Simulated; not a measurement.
# Searching the electronic states of Co2B4Mo

How much does the result for Co2B4Mo depend on the starting moments? The same cell is run from several starts. We look at Co2B4Mo: the coordinates of a database entry, unrelaxed (space group Immm), with 7 atoms per cell. Source: COD entry 1511696.

Computed with an electronic-structure code (DFT PBEsol, PAW, plane waves, scalar-relativistic, unless a step's input says otherwise).

## Step 1: The starting structure

It takes space group Immm (No. 71, orthorhombic). The conventional cell has a = 3.018 Å, b = 3.079 Å, c = 12.570 Å, α = 90.00°, β = 90.00°, γ = 90.00°. Around Co (site symmetry mm2) lie 7 B at 2.19 to 2.45 Å. Mo (site symmetry mmm) is surrounded by 12 B at 2.20 to 2.27 Å. B (site symmetry mm2) has 2 B at 1.74 Å and 2 Mo at 2.20 Å and 5 Co at 2.26 to 2.45 Å as nearest neighbours. Around B (site symmetry mm2) lie 1 B at 1.41 Å.

As a file:

```
CELL_PARAMETERS angstrom
-1.50900 1.53950 6.28500
1.50900 -1.53950 6.28500
1.50900 1.53950 -6.28500
ATOMIC_POSITIONS crystal
Co 0.82000 0.82000 0.00000
Co 0.18000 0.18000 0.00000
Mo 0.00000 0.50000 0.50000
B 0.62500 0.62500 0.00000
B 0.37500 0.37500 0.00000
B 0.55600 0.05600 0.50000
B 0.44400 0.94400 0.50000
```

Atoms are counted from 1 in the order of input.yaml (B7 and so on).

First come: parallel moments, plain SCF; opposed moments +--, plain SCF; no spin polarisation; spin on, no moments given (the program may seed its own), plain SCF; opposed moments ++-, plain SCF. Further starts follow from what these give.

A plain SCF has the search for lower states switched off and ends at the first converged state. Ends within 0.2 meV/atom and 0.1 μB count as one state.

The total moment includes the space between the atomic spheres.

## Step 2: Parallel moments, plain SCF

input.yaml reads:

```yaml
crystal:
  lattice:
    - [-1.509, 1.5395, 6.285]
    - [1.509, -1.5395, 6.285]
    - [1.509, 1.5395, -6.285]
  atoms:
    - { symbol: Co, position: [0.82, 0.82, 0.0], spin: 3.0 }
    - { symbol: Co, position: [0.18, 0.18, 0.0], spin: 3.0 }
    - { symbol: Mo, position: [0.0, 0.5, 0.5], spin: 2.0 }
    - { symbol: B, position: [0.625, 0.625, 0.0] }
    - { symbol: B, position: [0.375, 0.375, 0.0] }
    - { symbol: B, position: [0.556, 0.056, 0.5] }
    - { symbol: B, position: [0.444, 0.944, 0.5] }
magnetization:
  spin_polarized: true
hamiltonian:
  xc: pbesol
  pseudopotentials: { kind: paw }
basis:
  ecutwfc: 420
kpoints:
  mp_grid: { grid: [5, 5, 7] }
scf:
  occupations: { method: fermi_dirac, width: 0.05 }
  lower_state_search: "off"
output:
  forces: true
  stress: true
```

What it wrote, cut to the lines that bear on the results:

```text
Warning: crystal.symmetry: narrowed to the stabiliser of the k-point mesh — unitary ops 8 → 2; excluded 6 operations that carry a point of the 5×5×7 mesh (shift [0, 0, 0]) off the mesh (the run samples exactly the mesh kpoints.mp_grid names, as under crystal.symmetry.detect: false, and [...]
basis.fft_grid_basis auto: the FFT boxes are laid along the combinations [[1, 0, 1], [0, 1, 1], [0, 0, 1]] of the cell's own vectors, 3.079, 3.018 and 6.644 Å long. The dense box has 24×24×45 points. Along the cell's own vectors, as sized, it would have 45×45×45, 3.52 times as many. [...]
Pseudopotentials: kind: paw
Pseudopotential: Co, paw, valence charge 17, recommended cutoff 420 eV (normal), Co.paw
Pseudopotential: Mo, paw, valence charge 14, recommended cutoff 420 eV (normal), Mo.paw
Pseudopotential: B, paw, valence charge 3, recommended cutoff 420 eV (normal), B.paw
Functional definition: PBEsol
[...]
Crystal: 7 atoms, lattice volume = 58.403 Å³
Basis set: ecut = 420 eV, 1117 PW (Γ), FFT grids on a1+a3, a2+a3, a3, exchange–correlation on 48×48×90 points (8 copies of the dense FFT grid, shifted against one another)
Bands: 41, of which v1, the nominal top of the filled ones, is band 30 counted from 1 (29 counted from 0)
Symmetry: 2 space group operations
k-points: 88 of 175
[...]
Starting moments: Σ|m| = 8 μB on 3 of 7 sites
[...]
SCF iter   1: F=—  HF=-15698.325760 eV  |F-HF|=—  |Δ(HF+E_count)|=         —  Δρ=1.59e-1 (↑1.59e-1 ↓9.54e-2)  dr2=2.22e1  dr2_m=6.04e0  M=3.215 μB ∫|m|=3.686 μB  β_m=0.30  ethr=3.10e-3  ⟨swp⟩=6.3  Hψ=28758  notcnv=0  defer=3
[...]
spin=Collinear: Kerker preconditioning applied to the charge; magnetization (m = ρ↑ − ρ↓) channel mixes plain (no charge-response kernel on spin).
[...]
spin-set hold released at iteration 12 (site moments contracting): the magnetisation degrees of freedom join the quasi-Newton model from the next iteration; the mixer history was flushed
[...]
SCF iter  25: F=-15694.226830 eV  HF=-15694.226830 eV  |F-HF|=1.80e-9  |Δ(HF+E_count)|=  7.09e-11  Δρ=8.66e-7 (↑8.66e-7 ↓7.72e-7)  dr2=1.95e-9  dr2_m=2.01e-11  M=0.000 μB ∫|m|=0.000 μB  ethr=5.56e-12  ⟨swp⟩=1.1  Hψ=16326  notcnv=0
WARN: the starting moments were not kept: the SCF closed with an absolute magnetisation of 7.5e-6 μB, where they sum to 8 μB in size (3 sites). That is at most 0.1 of that sum. Measured as dr2_m measures the in/out step, that magnetisation stands 1.9e-11 eV from none, at or under the [...]
SCF converged after 25 iterations
Magnetization: 0.0000 μB (30.0000 up, 30.0000 down)
Absolute magnetization: 0.0000 μB (∫|ρ↑−ρ↓|, with the PAW one-centre terms)
Spin contamination: 0.0000 ħ² per cell (⟨S²⟩ above its minimum at these occupations)
[...]
Free energy (F): -15694.226830 eV
[...]
E sigma→0 (E₀):  -15694.213749 eV
Entropy (-TS):   -0.026163 eV (-3.738 meV/atom)
Fermi energy:    17.931054 eV
[...]
--- Forces (eV/Å), atoms counted from 1 ---
  atom   1  Co     0.01086338    -0.00739731     0.34064559
  atom   2  Co    -0.01086338     0.00739731    -0.34064559
  atom   3  Mo     0.00000000     0.00000000     0.00000000
  atom   4  B     -0.00903301    -0.00236107     4.39119609
  atom   5  B      0.00903301     0.00236107    -4.39119609
  atom   6  B      0.00313619    -0.00225377     9.80834433
  atom   7  B     -0.00313619     0.00225377    -9.80834433
[...]
--- Stress (GPa, compression-positive) ---
       -1.460081       0.071499      -0.067233
        0.071499       2.925118      -0.094382
       -0.067233      -0.094382      31.952316
  P = ⅓ Tr σ = 11.1391 GPa (111.391 kbar)
```

It took 14 s on 2 threads of an x86-64 CPU, shared host; peak memory 0.63 GiB.

End: non-magnetic, no gap on the k-mesh.

## Step 3: Opposed moments +--, plain SCF

Changes to input.yaml since step 2:

```diff
@@ -7,4 +7,4 @@
     - { symbol: Co, position: [0.82, 0.82, 0.0], spin: 3.0 }
-    - { symbol: Co, position: [0.18, 0.18, 0.0], spin: 3.0 }
-    - { symbol: Mo, position: [0.0, 0.5, 0.5], spin: 2.0 }
+    - { symbol: Co, position: [0.18, 0.18, 0.0], spin: -3.0 }
+    - { symbol: Mo, position: [0.0, 0.5, 0.5], spin: -2.0 }
     - { symbol: B, position: [0.625, 0.625, 0.0] }
```

What it wrote, cut to the lines that bear on the results:

```text
Warning: crystal.symmetry: narrowed to the stabiliser of the k-point mesh — unitary ops 4 → 1; excluded 3 operations that carry a point of the 5×5×7 mesh (shift [0, 0, 0]) off the mesh (the run samples exactly the mesh kpoints.mp_grid names, as under crystal.symmetry.detect: false, and [...]
[... 12 lines as in an earlier run ...]
Symmetry: 1 space group operations
k-points: 88 of 175 (time reversal used)
[... 11 lines as in an earlier run ...]
Starting moments: Σ|m| = 8 μB on 3 of 7 sites
[... 2 lines as in an earlier run ...]
SCF iter   1: F=—  HF=-15698.510639 eV  |F-HF|=—  |Δ(HF+E_count)|=         —  Δρ=1.41e-1 (↑1.02e-1 ↓1.41e-1)  dr2=2.21e1  dr2_m=4.98e0  M=-0.240 μB ∫|m|=3.906 μB  β_m=0.30  ethr=3.10e-3  ⟨swp⟩=6.0  Hψ=28470  notcnv=0  defer=34
[...]
[... 1 line as in an earlier run ...]
[...]
spin-set hold released at iteration 10 (site moments contracting): the magnetisation degrees of freedom join the quasi-Newton model from the next iteration; the mixer history was flushed
[...]
SCF iter  27: F=-15694.226830 eV  HF=-15694.226830 eV  |F-HF|=8.15e-9  |Δ(HF+E_count)|=  5.38e-10  Δρ=2.13e-6 (↑1.93e-6 ↓2.13e-6)  dr2=8.56e-9  dr2_m=3.20e-11  M=-0.000 μB ∫|m|=0.000 μB  ethr=4.72e-11  ⟨swp⟩=1.0  Hψ=14603  notcnv=0
WARN: the starting moments were not kept: the SCF closed with an absolute magnetisation of 1.6e-5 μB, where they sum to 8 μB in size (3 sites). That is at most 0.1 of that sum. Measured as dr2_m measures the in/out step, that magnetisation stands 3.2e-10 eV from none, at or under the [...]
SCF converged after 27 iterations
Magnetization: -0.0000 μB (30.0000 up, 30.0000 down)
Absolute magnetization: 0.0000 μB (∫|ρ↑−ρ↓|, with the PAW one-centre terms)
Spin contamination: 0.0000 ħ² per cell (⟨S²⟩ above its minimum at these occupations)
[...]
Free energy (F): -15694.226830 eV
[...]
E sigma→0 (E₀):  -15694.213749 eV
Entropy (-TS):   -0.026163 eV (-3.738 meV/atom)
Fermi energy:    17.931055 eV
[... 30 lines left out: energy terms, forces, stress ...]
```

Wall time 25 s (2 threads of an x86-64 CPU, shared host); peak memory 0.63 GiB.

Nothing new: the 27 iterations lead to the state found in step 2 (non-magnetic).

## Step 4: No spin polarisation

Changes to input.yaml since step 3:

```diff
@@ -6,5 +6,5 @@
   atoms:
-    - { symbol: Co, position: [0.82, 0.82, 0.0], spin: 3.0 }
-    - { symbol: Co, position: [0.18, 0.18, 0.0], spin: -3.0 }
-    - { symbol: Mo, position: [0.0, 0.5, 0.5], spin: -2.0 }
+    - { symbol: Co, position: [0.82, 0.82, 0.0] }
+    - { symbol: Co, position: [0.18, 0.18, 0.0] }
+    - { symbol: Mo, position: [0.0, 0.5, 0.5] }
     - { symbol: B, position: [0.625, 0.625, 0.0] }
@@ -13,4 +13,2 @@
     - { symbol: B, position: [0.444, 0.944, 0.5] }
-magnetization:
-  spin_polarized: true
 hamiltonian:
```

What it wrote, cut to the lines that bear on the results:

```text
[... 12 lines as in an earlier run ...]
Bands: 37, of which v1, the nominal top of the filled ones, is band 30 counted from 1 (29 counted from 0)
[... 12 lines as in an earlier run ...]
[...]
[... 2 lines as in an earlier run ...]
SCF iter   1: F=—  HF=-15694.237655 eV  |F-HF|=—  |Δ(HF+E_count)|=         —  Δρ=1.26e-2  dr2=4.45e-2  ethr=1.77e-3  ⟨swp⟩=6.1  Hψ=13407  notcnv=0  defer=3
[...]
SCF iter   8: F=-15694.226830 eV  HF=-15694.226830 eV  |F-HF|=4.49e-8  |Δ(HF+E_count)|=   4.14e-8  Δρ=1.00e-5  dr2=6.09e-8  ethr=1.67e-10  ⟨swp⟩=4.1  Hψ=10758  notcnv=0
[...]
SCF converged after 8 iterations
Free energy (F): -15694.226830 eV
[...]
E sigma→0 (E₀):  -15694.213749 eV
Entropy (-TS):   -0.026163 eV (-3.738 meV/atom)
Fermi energy:    17.931032 eV
[... 30 lines left out: energy terms, forces, stress ...]
```

Wall time 2.9 s (2 threads of an x86-64 CPU, shared host); peak memory 0.52 GiB.

The run ends in the same state as step 2 (non-magnetic); it took 8 iterations.

## Step 5: Spin on, no moments given (the program may seed its own), plain SCF

Changes to input.yaml since step 4:

```diff
@@ -26 +26,3 @@
   stress: true
+magnetization:
+  spin_polarized: true
```

What it wrote, cut to the lines that bear on the results:

```text
[... 2 lines as in an earlier run ...]
band count auto-derived: 42 (N_el = 60.0; filled up to band 30; 37 by the electrons, moments and atoms)
[... 10 lines as in an earlier run ...]
Bands: 42, of which v1, the nominal top of the filled ones, is band 30 counted from 1 (29 counted from 0)
[... 12 lines as in an earlier run ...]
[...]
[... 2 lines as in an earlier run ...]
SCF iter   1: F=—  HF=-15703.323001 eV  |F-HF|=—  |Δ(HF+E_count)|=         —  Δρ=1.11e-1 (↑1.11e-1 ↓1.11e-1)  dr2=5.17e1  dr2_m=0.00e0  M=0.000 μB ∫|m|=0.000 μB  β_m=0.30  ethr=3.10e-3  ⟨swp⟩=6.1  Hψ=14122  notcnv=0  defer=18
[...]
[... 1 line as in an earlier run ...]
[...]
SCF iter  22: F=-15694.226830 eV  HF=-15694.226830 eV  |F-HF|=2.85e-8  |Δ(HF+E_count)|=   4.43e-8  Δρ=4.73e-6 (↑4.73e-6 ↓4.73e-6)  dr2=4.00e-8  dr2_m=0.00e0  M=0.000 μB ∫|m|=0.000 μB  ethr=1.67e-10  ⟨swp⟩=4.0  Hψ=10388  notcnv=0
[...]
this state was not tested for a lower state beside it, because too few of the mixer's solves of this state at the end of the SCF gave a reading for the test (the SCF was short, the solves that were read can be of a state that the SCF has left, the mixer's history had been emptied shortly [...]
SCF converged after 22 iterations
Magnetization: 0.0000 μB (30.0000 up, 30.0000 down)
Absolute magnetization: 0.0000 μB (∫|ρ↑−ρ↓|)
Spin contamination: 0.0000 ħ² per cell (⟨S²⟩ above its minimum at these occupations)
Per-site moments (μB) at R_I (Å): [(0.0, 0.9036992527352854), (0.0, 0.9036992527352848), (0.0, 0.9073956326704757), (0.0, 0.7179564963505034), (0.0, 0.7179564963505035), (0.0, 0.5807340000000001), (0.0, 0.5807340000000001)]
Free energy (F): -15694.226830 eV
[...]
E sigma→0 (E₀):  -15694.213749 eV
Entropy (-TS):   -0.026163 eV (-3.738 meV/atom)
Fermi energy:    17.931007 eV
[... 30 lines left out: energy terms, forces, stress ...]
```

Run time: 9.8 s. Hardware: 2 threads of an x86-64 CPU, shared host; peak memory 0.64 GiB.

This is the state of step 2 again (non-magnetic), after 22 iterations.

## Step 6: Opposed moments ++-, plain SCF

Changes to input.yaml since step 5:

```diff
@@ -6,5 +6,5 @@
   atoms:
-    - { symbol: Co, position: [0.82, 0.82, 0.0] }
-    - { symbol: Co, position: [0.18, 0.18, 0.0] }
-    - { symbol: Mo, position: [0.0, 0.5, 0.5] }
+    - { symbol: Co, position: [0.82, 0.82, 0.0], spin: 3.0 }
+    - { symbol: Co, position: [0.18, 0.18, 0.0], spin: 3.0 }
+    - { symbol: Mo, position: [0.0, 0.5, 0.5], spin: -2.0 }
     - { symbol: B, position: [0.625, 0.625, 0.0] }
@@ -13,2 +13,4 @@
     - { symbol: B, position: [0.444, 0.944, 0.5] }
+magnetization:
+  spin_polarized: true
 hamiltonian:
@@ -26,3 +28 @@
   stress: true
-magnetization:
-  spin_polarized: true
```

What it wrote, cut to the lines that bear on the results:

```text
[... 26 lines as in an earlier run ...]
Starting moments: Σ|m| = 8 μB on 3 of 7 sites
[... 2 lines as in an earlier run ...]
SCF iter   1: F=—  HF=-15698.478283 eV  |F-HF|=—  |Δ(HF+E_count)|=         —  Δρ=1.31e-1 (↑1.20e-1 ↓1.31e-1)  dr2=2.22e1  dr2_m=5.26e0  M=2.873 μB ∫|m|=3.949 μB  β_m=0.30  ethr=3.10e-3  ⟨swp⟩=6.1  Hψ=28614  notcnv=0  defer=15
[...]
[... 1 line as in an earlier run ...]
[...]
spin-set hold released at iteration 12 (site moments contracting): the magnetisation degrees of freedom join the quasi-Newton model from the next iteration; the mixer history was flushed
[...]
SCF iter  26: F=-15694.226830 eV  HF=-15694.226830 eV  |F-HF|=8.55e-11  |Δ(HF+E_count)|=  3.22e-10  Δρ=4.25e-7 (↑3.98e-7 ↓4.25e-7)  dr2=1.27e-10  dr2_m=2.51e-11  M=0.000 μB ∫|m|=0.000 μB  ethr=5.19e-12  ⟨swp⟩=1.0  Hψ=17556  notcnv=0
WARN: the starting moments were not kept: the SCF closed with an absolute magnetisation of 1.0e-5 μB, where they sum to 8 μB in size (3 sites). That is at most 0.1 of that sum. Measured as dr2_m measures the in/out step, that magnetisation stands 5.4e-11 eV from none, at or under the [...]
SCF converged after 26 iterations
Magnetization: 0.0000 μB (30.0000 up, 30.0000 down)
Absolute magnetization: 0.0000 μB (∫|ρ↑−ρ↓|, with the PAW one-centre terms)
Spin contamination: 0.0000 ħ² per cell (⟨S²⟩ above its minimum at these occupations)
[...]
Free energy (F): -15694.226830 eV
[...]
E sigma→0 (E₀):  -15694.213749 eV
Entropy (-TS):   -0.026163 eV (-3.738 meV/atom)
Fermi energy:    17.931051 eV
[... 30 lines left out: energy terms, forces, stress ...]
```

Run time: 15 s. Hardware: 2 threads of an x86-64 CPU, shared host; peak memory 0.6 GiB.

Nothing new: the 26 iterations lead to the state found in step 2 (non-magnetic).

## Step 7: Parallel moments scaled by 0.2, plain SCF

Changes to input.yaml since step 6:

```diff
@@ -6,5 +6,5 @@
   atoms:
-    - { symbol: Co, position: [0.82, 0.82, 0.0], spin: 3.0 }
-    - { symbol: Co, position: [0.18, 0.18, 0.0], spin: 3.0 }
-    - { symbol: Mo, position: [0.0, 0.5, 0.5], spin: -2.0 }
+    - { symbol: Co, position: [0.82, 0.82, 0.0], spin: 0.6 }
+    - { symbol: Co, position: [0.18, 0.18, 0.0], spin: 0.6 }
+    - { symbol: Mo, position: [0.0, 0.5, 0.5], spin: 0.4 }
     - { symbol: B, position: [0.625, 0.625, 0.0] }
```

What it wrote, cut to the lines that bear on the results:

```text
[... 12 lines as in an earlier run ...]
Bands: 38, of which v1, the nominal top of the filled ones, is band 30 counted from 1 (29 counted from 0)
[... 13 lines as in an earlier run ...]
Starting moments: Σ|m| = 1.6 μB on 3 of 7 sites
[... 2 lines as in an earlier run ...]
SCF iter   1: F=—  HF=-15700.251387 eV  |F-HF|=—  |Δ(HF+E_count)|=         —  Δρ=8.49e-2 (↑8.49e-2 ↓7.32e-2)  dr2=2.33e1  dr2_m=2.42e-1  M=0.644 μB ∫|m|=0.758 μB  β_m=0.30  ethr=3.10e-3  ⟨swp⟩=6.2  Hψ=26538  notcnv=0  defer=1
[...]
[... 1 line as in an earlier run ...]
[...]
spin-set hold released at iteration 9 (site moments contracting): the magnetisation degrees of freedom join the quasi-Newton model from the next iteration; the mixer history was flushed
[...]
SCF iter  20: F=-15694.226830 eV  HF=-15694.226830 eV  |F-HF|=1.09e-11  |Δ(HF+E_count)|=  3.64e-12  Δρ=1.26e-7 (↑1.26e-7 ↓1.04e-7)  dr2=1.91e-11  dr2_m=4.27e-12  M=0.000 μB ∫|m|=0.000 μB  ethr=1.00e-12  ⟨swp⟩=1.0  Hψ=14527  notcnv=0
WARN: the starting moments were not kept: the SCF closed with an absolute magnetisation of 2.9e-6 μB, where they sum to 1.6 μB in size (3 sites). That is at most 0.1 of that sum. Measured as dr2_m measures the in/out step, that magnetisation stands 1.8e-12 eV from none, at or under the [...]
SCF converged after 20 iterations
Magnetization: 0.0000 μB (30.0000 up, 30.0000 down)
Absolute magnetization: 0.0000 μB (∫|ρ↑−ρ↓|, with the PAW one-centre terms)
Spin contamination: 0.0000 ħ² per cell (⟨S²⟩ above its minimum at these occupations)
[...]
Free energy (F): -15694.226830 eV
[...]
E sigma→0 (E₀):  -15694.213749 eV
Entropy (-TS):   -0.026163 eV (-3.738 meV/atom)
Fermi energy:    17.931050 eV
[... 30 lines left out: energy terms, forces, stress ...]
```

Run time: 13 s. Hardware: 2 threads of an x86-64 CPU, shared host; peak memory 0.61 GiB.

The run ends in the same state as step 2 (non-magnetic); it took 20 iterations.

## Step 8: Moments +-+ scaled by 0.4, plain SCF

Changes to input.yaml since step 7:

```diff
@@ -6,5 +6,5 @@
   atoms:
-    - { symbol: Co, position: [0.82, 0.82, 0.0], spin: 0.6 }
-    - { symbol: Co, position: [0.18, 0.18, 0.0], spin: 0.6 }
-    - { symbol: Mo, position: [0.0, 0.5, 0.5], spin: 0.4 }
+    - { symbol: Co, position: [0.82, 0.82, 0.0], spin: 1.2 }
+    - { symbol: Co, position: [0.18, 0.18, 0.0], spin: -1.2 }
+    - { symbol: Mo, position: [0.0, 0.5, 0.5], spin: 0.8 }
     - { symbol: B, position: [0.625, 0.625, 0.0] }
```

What it wrote, cut to the lines that bear on the results:

```text
[... 12 lines as in an earlier run ...]
Bands: 39, of which v1, the nominal top of the filled ones, is band 30 counted from 1 (29 counted from 0)
[... 13 lines as in an earlier run ...]
Starting moments: Σ|m| = 3.2 μB on 3 of 7 sites
[... 2 lines as in an earlier run ...]
SCF iter   1: F=—  HF=-15700.051802 eV  |F-HF|=—  |Δ(HF+E_count)|=         —  Δρ=9.52e-2 (↑9.52e-2 ↓6.91e-2)  dr2=2.27e1  dr2_m=6.44e-1  M=0.093 μB ∫|m|=1.676 μB  β_m=0.30  ethr=3.10e-3  ⟨swp⟩=6.2  Hψ=27258  notcnv=0  defer=6
[...]
[... 1 line as in an earlier run ...]
[...]
spin-set hold released at iteration 10 (site moments contracting): the magnetisation degrees of freedom join the quasi-Newton model from the next iteration; the mixer history was flushed
[...]
SCF iter  27: F=-15694.226830 eV  HF=-15694.226830 eV  |F-HF|=9.03e-9  |Δ(HF+E_count)|=   1.67e-9  Δρ=1.92e-6 (↑1.92e-6 ↓1.82e-6)  dr2=9.72e-9  dr2_m=4.01e-11  M=-0.000 μB ∫|m|=0.000 μB  ethr=9.12e-11  ⟨swp⟩=2.0  Hψ=15531  notcnv=0
WARN: the starting moments were not kept: the SCF closed with an absolute magnetisation of 1.6e-5 μB, where they sum to 3.2 μB in size (3 sites). That is at most 0.1 of that sum. Measured as dr2_m measures the in/out step, that magnetisation stands 2.3e-10 eV from none, at or under the [...]
SCF converged after 27 iterations
Magnetization: -0.0000 μB (30.0000 up, 30.0000 down)
Absolute magnetization: 0.0000 μB (∫|ρ↑−ρ↓|, with the PAW one-centre terms)
Spin contamination: 0.0000 ħ² per cell (⟨S²⟩ above its minimum at these occupations)
[...]
Free energy (F): -15694.226830 eV
[...]
E sigma→0 (E₀):  -15694.213749 eV
Entropy (-TS):   -0.026163 eV (-3.738 meV/atom)
Fermi energy:    17.931037 eV
[... 30 lines left out: energy terms, forces, stress ...]
```

Run time: 26 s. Hardware: 2 threads of an x86-64 CPU, shared host; peak memory 0.61 GiB.

The run ends in the same state as step 2 (non-magnetic); it took 27 iterations.

## Step 9: Opposed moments +-+, plain SCF

Changes to input.yaml since step 8:

```diff
@@ -6,5 +6,5 @@
   atoms:
-    - { symbol: Co, position: [0.82, 0.82, 0.0], spin: 1.2 }
-    - { symbol: Co, position: [0.18, 0.18, 0.0], spin: -1.2 }
-    - { symbol: Mo, position: [0.0, 0.5, 0.5], spin: 0.8 }
+    - { symbol: Co, position: [0.82, 0.82, 0.0], spin: 3.0 }
+    - { symbol: Co, position: [0.18, 0.18, 0.0], spin: -3.0 }
+    - { symbol: Mo, position: [0.0, 0.5, 0.5], spin: 2.0 }
     - { symbol: B, position: [0.625, 0.625, 0.0] }
```

What it wrote, cut to the lines that bear on the results:

```text
[... 26 lines as in an earlier run ...]
Starting moments: Σ|m| = 8 μB on 3 of 7 sites
[... 2 lines as in an earlier run ...]
SCF iter   1: F=—  HF=-15698.510646 eV  |F-HF|=—  |Δ(HF+E_count)|=         —  Δρ=1.41e-1 (↑1.41e-1 ↓1.02e-1)  dr2=2.21e1  dr2_m=4.98e0  M=0.240 μB ∫|m|=3.907 μB  β_m=0.30  ethr=3.10e-3  ⟨swp⟩=6.0  Hψ=28457  notcnv=0  defer=36
[...]
[... 1 line as in an earlier run ...]
[...]
spin-set hold released at iteration 10 (site moments contracting): the magnetisation degrees of freedom join the quasi-Newton model from the next iteration; the mixer history was flushed
[...]
SCF iter  27: F=-15694.226830 eV  HF=-15694.226830 eV  |F-HF|=8.38e-9  |Δ(HF+E_count)|=  5.42e-10  Δρ=2.16e-6 (↑2.16e-6 ↓1.95e-6)  dr2=8.78e-9  dr2_m=3.21e-11  M=0.000 μB ∫|m|=0.000 μB  ethr=4.86e-11  ⟨swp⟩=1.0  Hψ=14602  notcnv=0
[... 1 line as in an earlier run ...]
[...]
SCF converged after 27 iterations
Magnetization: 0.0000 μB (30.0000 up, 30.0000 down)
Absolute magnetization: 0.0000 μB (∫|ρ↑−ρ↓|, with the PAW one-centre terms)
Spin contamination: 0.0000 ħ² per cell (⟨S²⟩ above its minimum at these occupations)
[...]
Free energy (F): -15694.226830 eV
[...]
E sigma→0 (E₀):  -15694.213749 eV
Entropy (-TS):   -0.026163 eV (-3.738 meV/atom)
Fermi energy:    17.931056 eV
[... 30 lines left out: energy terms, forces, stress ...]
```

It took 25 s on 2 threads of an x86-64 CPU, shared host; peak memory 0.62 GiB.

Nothing new: the 27 iterations lead to the state found in step 2 (non-magnetic).

(Continued in part 2 of 2.)
